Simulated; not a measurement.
# C2H7AlSe: single points with varied inputs

How do the results and run time of C2H7AlSe respond when the settings are drawn wide?

Method: the settings change from run to run; program: unnamed code, Gaussian basis.

**1. The geometry**

The structure was relaxed beforehand with PBE0-D4 in a triple-zeta def2 set.

SMILES `[CH3][AlH][Se]C`, 11 atoms, charge 0, spin multiplicity 1.

Atoms are counted from 1 here; the program's logs count them from 0.

Bond lengths: C1–Al2 1.950 Å, C1–H5 1.096 Å, C1–H6 1.093 Å, C1–H7 1.093 Å, Al2–Se3 2.311 Å, Al2–H8 1.585 Å, Se3–C4 1.964 Å, C4–H9 1.087 Å, C4–H10 1.088 Å, C4–H11 1.087 Å. Angles: Al2–C1–H5 110.2°, Al2–C1–H6 112.7°, Al2–C1–H7 111.2°, H5–C1–H6 107.2°, H5–C1–H7 107.0°, H6–C1–H7 108.3°, C1–Al2–Se3 120.9°, C1–Al2–H8 124.2°, Se3–Al2–H8 115.0°, Al2–Se3–C4 100.3°, Se3–C4–H9 110.7°, Se3–C4–H10 106.6°, Se3–C4–H11 110.1°, H9–C4–H10 109.4°, H9–C4–H11 110.4°, H10–C4–H11 109.5°.

Geometry (Å):

```xyz
11

C    -1.5560    0.6444    0.4330
Al   -0.2102   -0.2688    1.5091
Se    1.7763   -0.9823    0.5672
C     1.4984   -0.4284   -1.2967
H    -1.3823    1.7262    0.4479
H    -1.5447    0.3295   -0.6132
H    -2.5607    0.4768    0.8306
H    -0.3562   -0.5552    3.0609
H     1.1678    0.6061   -1.3456
H     2.4605   -0.5248   -1.7959
H     0.7727   -1.0806   -1.7768
```

**2. revPBE/aug-cc-pVTZ**

Options: density fitting with def2-universal-jkfit.

Input file in.yaml:

```yaml
crystal:
  periodic: [false, false, false]
  atoms:
    - {symbol: C, position_ang: [-1.556025, 0.644429, 0.433020]}
    - {symbol: Al, position_ang: [-0.210184, -0.268834, 1.509112]}
    - {symbol: Se, position_ang: [1.776346, -0.982312, 0.567226]}
    - {symbol: C, position_ang: [1.498373, -0.428356, -1.296747]}
    - {symbol: H, position_ang: [-1.382349, 1.726159, 0.447867]}
    - {symbol: H, position_ang: [-1.544739, 0.329527, -0.613198]}
    - {symbol: H, position_ang: [-2.560747, 0.476779, 0.830629]}
    - {symbol: H, position_ang: [-0.356150, -0.555193, 3.060900]}
    - {symbol: H, position_ang: [1.167772, 0.606136, -1.345579]}
    - {symbol: H, position_ang: [2.460533, -0.524802, -1.795946]}
    - {symbol: H, position_ang: [0.772670, -1.080635, -1.776783]}
basis:
  gaussian: {orbitals: aug-cc-pVTZ, fitting: {mean_field: def2-universal-jkfit}}
hamiltonian: {xc: {name: revPBE}}
```

Started as:

```console
> dft run in.yaml --threads 4 --pin off --events-out ev --progress --plain --max-ram 10444MiB
```

Standard output:

```text
Functional definition: revPBE
  name "revPBE"
  cite "Zhang & Yang, Phys. Rev. Lett. 80, 890 (1998) doi:10.1103/PhysRevLett.80.890"
  cite "Perdew, Burke & Ernzerhof, Phys. Rev. Lett. 77, 3865 (1996) doi:10.1103/PhysRevLett.77.3865"
  parameter kappa = 1.245
  parameter beta = 0.06672455060314922
  exchange = pbe_x(kappa = kappa, mu = beta*pi^2/3)
  correlation = pbe_c(beta = beta)
670 factors; integrals over basis functions are off by at most 1.1e0 eV
mean field evaluation 1: about -74112.1608 eV, gradient 8.9e1 eV
mean field evaluation 2: about -74074.2317 eV, gradient 1.3e2 eV
mean field evaluation 4: about -74130.3098 eV, gradient 1.2e1 eV
mean field evaluation 8: about -74130.6932 eV, gradient 2.2e-1 eV
mean field evaluation 16: about -74130.6933 eV, gradient 7.6e-5 eV
mean field -74130.69334799 eV, -2724.2527329500 hartree, gradient 7.6e-5 eV, S^2 0.000000; 0 other end points of the search recorded, 0 dependent functions left out
reference -74130.69343750 eV, -2724.2527362394 hartree; 33, 33 occupied and 329, 329 virtual orbitals, 670 factors
Total energy: -74130.69343750 eV, -2724.2527362394 hartree
```

Run time: 1.5 s. Hardware: 4 threads of AMD EPYC 9R45, shared host; peak memory 0.69 GiB.

**3. wB97M-V/x2c-TZVPPall**

This run has a point charge of -1.00 e beside it.

Changes to in.yaml since step 2:

```diff
@@ -15,3 +15,3 @@
 basis:
-  gaussian: {orbitals: aug-cc-pVTZ, fitting: {mean_field: def2-universal-jkfit}}
-hamiltonian: {xc: {name: revPBE}}
+  gaussian: {orbitals: x2c-TZVPPall, point_charges: [{charge: -1.00, position_ang: [5.644, 0.938, -0.732]}]}
+hamiltonian: {xc: {name: wB97M-V}}
```

The command is unchanged.

Standard output, cut to the lines that bear on the results:

```text
Functional definition: wB97M-V
  name "wB97M-V"
  cite "Mardirossian & Head-Gordon, J. Chem. Phys. 144, 214110 (2016) doi:10.1063/1.4952647"
  cite "Becke, J. Chem. Phys. 107, 8554 (1997) doi:10.1063/1.475007"
  cite "Vydrov & Van Voorhis, J. Chem. Phys. 133, 244103 (2010) doi:10.1063/1.3521275"
  # Of w^i u^j: cxij and so on, Table III.
[...]
  gx(w, u) = 1 - cx + cx01*u + cx10*w
  gss(w, u) = css00 + css04*u^4 + css10*w + css20*w^2 + css43*w^4*u^3
  gos(w, u) = cos00 + cos10*w + (cos20 + cos21*u)*w^2 + (cos60 + cos61*u)*w^6
[...]
      + integral(e_c_pw_mod_opposite_spin*gos(b97_w_opposite, b97_u_opposite)) + vv10(b, c)
1448 factors; their error is unknown
348 factors; integrals over basis functions are off by at most 1.0e-5 eV
[...]
mean field -74913.27407496 eV, -2753.0120442140 hartree, gradient 3.9e-5 eV, S^2 0.000000; 0 other end points of the search recorded, 0 dependent functions left out
reference -74913.27412916 eV, -2753.0120462057 hartree; 33, 33 occupied and 217, 217 virtual orbitals, 1448 factors
Total energy: -74913.27412916 eV, -2753.0120462057 hartree
Relativity: scalar
```

Run time: 3.3 s. Hardware: 4 threads of AMD EPYC 9R45, shared host; peak memory 0.73 GiB.

**4. wB97/def2-TZVPP**

Options: atoms shaken by 0.03 Å.

Input file in.yaml:

```yaml
crystal:
  periodic: [false, false, false]
  atoms:
    - {symbol: C, position_ang: [-1.586083, 0.610114, 0.443750]}
    - {symbol: Al, position_ang: [-0.231582, -0.300121, 1.563181]}
    - {symbol: Se, position_ang: [1.819125, -0.961072, 0.592447]}
    - {symbol: C, position_ang: [1.510416, -0.449983, -1.310300]}
    - {symbol: H, position_ang: [-1.343943, 1.756167, 0.405891]}
    - {symbol: H, position_ang: [-1.520969, 0.283678, -0.627910]}
    - {symbol: H, position_ang: [-2.550292, 0.489071, 0.828558]}
    - {symbol: H, position_ang: [-0.359290, -0.595471, 3.088754]}
    - {symbol: H, position_ang: [1.170620, 0.616573, -1.288720]}
    - {symbol: H, position_ang: [2.471959, -0.509680, -1.705937]}
    - {symbol: H, position_ang: [0.774341, -1.068778, -1.768738]}
basis:
  gaussian: {orbitals: def2-TZVPP}
hamiltonian: {xc: {name: wB97}}
```

Launched as before.

Standard output, cut to the lines that bear on the results:

```text
Functional definition: wB97
  name "wB97"
  cite "Chai & Head-Gordon, J. Chem. Phys. 128, 084106 (2008) doi:10.1063/1.2834918"
  cite "Becke, J. Chem. Phys. 107, 8554 (1997) doi:10.1063/1.475007"
[...]
  # The coefficients of nought are those of the uniform gas.
[...]
      + integral(e_c_pw_opposite_spin*poly(b97_u_opposite, 1, cos1, cos2, cos3, cos4))
1429 factors; their error is unknown
460 factors; integrals over basis functions are off by at most 2.8e-5 eV
[...]
mean field -74140.10451452 eV, -2724.5985869408 hartree, gradient 5.0e-5 eV, S^2 0.000000; 0 other end points of the search recorded, 0 dependent functions left out
reference -74140.10450259 eV, -2724.5985865023 hartree; 33, 33 occupied and 217, 217 virtual orbitals, 1429 factors
Total energy: -74140.10450259 eV, -2724.5985865023 hartree
```

Run time: 2.5 s. Hardware: 4 threads of AMD EPYC 9R45, shared host; peak memory 0.55 GiB.

**5. SPW92/def2-SVPD**

Options: charge +1, multiplicity 2, restricted open-shell orbitals, atoms shaken by 0.15 Å.

Input file in.yaml:

```yaml
crystal:
  periodic: [false, false, false]
  atoms:
    - {symbol: C, position_ang: [-1.545202, 0.617350, 0.466024]}
    - {symbol: Al, position_ang: [-0.248565, -0.171586, 1.299014]}
    - {symbol: Se, position_ang: [2.033322, -1.279816, 0.562636]}
    - {symbol: C, position_ang: [1.767345, -0.264167, -1.086107]}
    - {symbol: H, position_ang: [-1.326882, 1.617577, 0.586447]}
    - {symbol: H, position_ang: [-1.725403, 0.167554, -0.703039]}
    - {symbol: H, position_ang: [-2.589680, 0.623684, 1.099726]}
    - {symbol: H, position_ang: [-0.294466, -0.435023, 2.807863]}
    - {symbol: H, position_ang: [1.341351, 0.457201, -1.424241]}
    - {symbol: H, position_ang: [2.846074, -0.671157, -1.805207]}
    - {symbol: H, position_ang: [0.549311, -1.079350, -1.846989]}
basis:
  gaussian: {orbitals: def2-SVPD}
total_charge: 1
magnetization: {spin_polarized: false, initial_magnetization: 1}
hamiltonian: {xc: {name: SPW92}}
output: {forces: true}
```

Launched as before.

Standard output, cut to the lines that bear on the results:

```text
Functional definition: SPW92
  name "SPW92"
  cite "Dirac, Proc. Camb. Phil. Soc. 26, 376 (1930) doi:10.1017/S0305004100016108"
  cite "Slater, Phys. Rev. 81, 385 (1951) doi:10.1103/PhysRev.81.385"
  cite "Perdew & Wang, Phys. Rev. B 45, 13244 (1992) doi:10.1103/PhysRevB.45.13244"
[...]
1466 factors; their error is unknown
[...]
mean field -73967.22516052 eV, -2718.2453878633 hartree, gradient 2.6e-5 eV, S^2 0.750000; 5 other end points of the search recorded, 0 dependent functions left out
[...]
reference -73967.22522921 eV, -2718.2453903874 hartree; 33, 32 occupied and 128, 129 virtual orbitals, 1466 factors
Total energy: -73967.22522921 eV, -2718.2453903874 hartree
Atom 0 at    -1.545202     0.617350     0.466024 Å, force    -5.786066    -2.431955    -3.889979 eV/Å
Atom 1 at    -0.248565    -0.171586     1.299014 Å, force     3.181384    -2.576878     2.450997 eV/Å
Atom 2 at     2.033322    -1.279816     0.562636 Å, force    -1.882369     1.885218    -1.137224 eV/Å
Atom 3 at     1.767345    -0.264167    -1.086107 Å, force     7.559157   -14.885965     0.857042 eV/Å
Atom 4 at    -1.326882     1.617577     0.586447 Å, force     0.767602     3.493536    -0.606619 eV/Å
Atom 5 at    -1.725403     0.167554    -0.703039 Å, force     0.200926     1.749686     2.833906 eV/Å
Atom 6 at    -2.589680     0.623684     1.099726 Å, force     2.105141    -0.648738    -1.328224 eV/Å
Atom 7 at    -0.294466    -0.435023     2.807863 Å, force     0.301847    -0.107783     0.886089 eV/Å
Atom 8 at     1.341351     0.457201    -1.424241 Å, force    -5.618762    10.659914    -3.475573 eV/Å
Atom 9 at     2.846074    -0.671157    -1.805207 Å, force    -3.406459     1.669652     1.794144 eV/Å
Atom 10 at     0.549311    -1.079350    -1.846989 Å, force     2.577599     1.193313     1.615441 eV/Å
Dipole moment:    -0.346811     0.266512    -0.474209 e Å
```

Wall time 1.4 s (4 threads of AMD EPYC 9R45, shared host).

Largest force 16.717 eV/Å.

**6. B97/def2-TZVPP**

Set apart from the defaults: coordinates scaled by 0.96, a point charge of -1.00 e beside it, the search for lower states set to full.

Input file in.yaml:

```yaml
crystal:
  periodic: [false, false, false]
  atoms:
    - {symbol: C, position_ang: [-1.493784, 0.618651, 0.415699]}
    - {symbol: Al, position_ang: [-0.201776, -0.258081, 1.448747]}
    - {symbol: Se, position_ang: [1.705292, -0.943019, 0.544537]}
    - {symbol: C, position_ang: [1.438438, -0.411221, -1.244877]}
    - {symbol: H, position_ang: [-1.327055, 1.657113, 0.429952]}
    - {symbol: H, position_ang: [-1.482949, 0.316346, -0.588670]}
    - {symbol: H, position_ang: [-2.458317, 0.457708, 0.797404]}
    - {symbol: H, position_ang: [-0.341904, -0.532986, 2.938464]}
    - {symbol: H, position_ang: [1.121061, 0.581890, -1.291756]}
    - {symbol: H, position_ang: [2.362112, -0.503810, -1.724108]}
    - {symbol: H, position_ang: [0.741763, -1.037409, -1.705712]}
basis:
  gaussian: {orbitals: def2-TZVPP, point_charges: [{charge: -1.00, position_ang: [6.032, 0.017, 0.434]}]}
hamiltonian: {xc: {name: B97}}
scf: {lower_state_search: full}
```

The command is unchanged.

Standard output, cut to the lines that bear on the results:

```text
Functional definition: B97
  name "B97"
  cite "Becke, J. Chem. Phys. 107, 8554 (1997) doi:10.1063/1.475007"
[...]
      + integral(e_c_pw_opposite_spin*poly(b97_u_opposite, cos0, cos1, cos2))
1470 factors; their error is unknown
[...]
mean field -74131.88244357 eV, -2724.2964314065 hartree, gradient 6.7e-5 eV, S^2 0.000000; 0 other end points of the search recorded, 0 dependent functions left out
reference -74131.88247192 eV, -2724.2964324484 hartree; 33, 33 occupied and 217, 217 virtual orbitals, 1470 factors
Total energy: -74131.88247192 eV, -2724.2964324484 hartree
```

It took 2.5 s on 4 threads of AMD EPYC 9R45, shared host; peak memory 0.6 GiB.

[end of part 1 of 2]
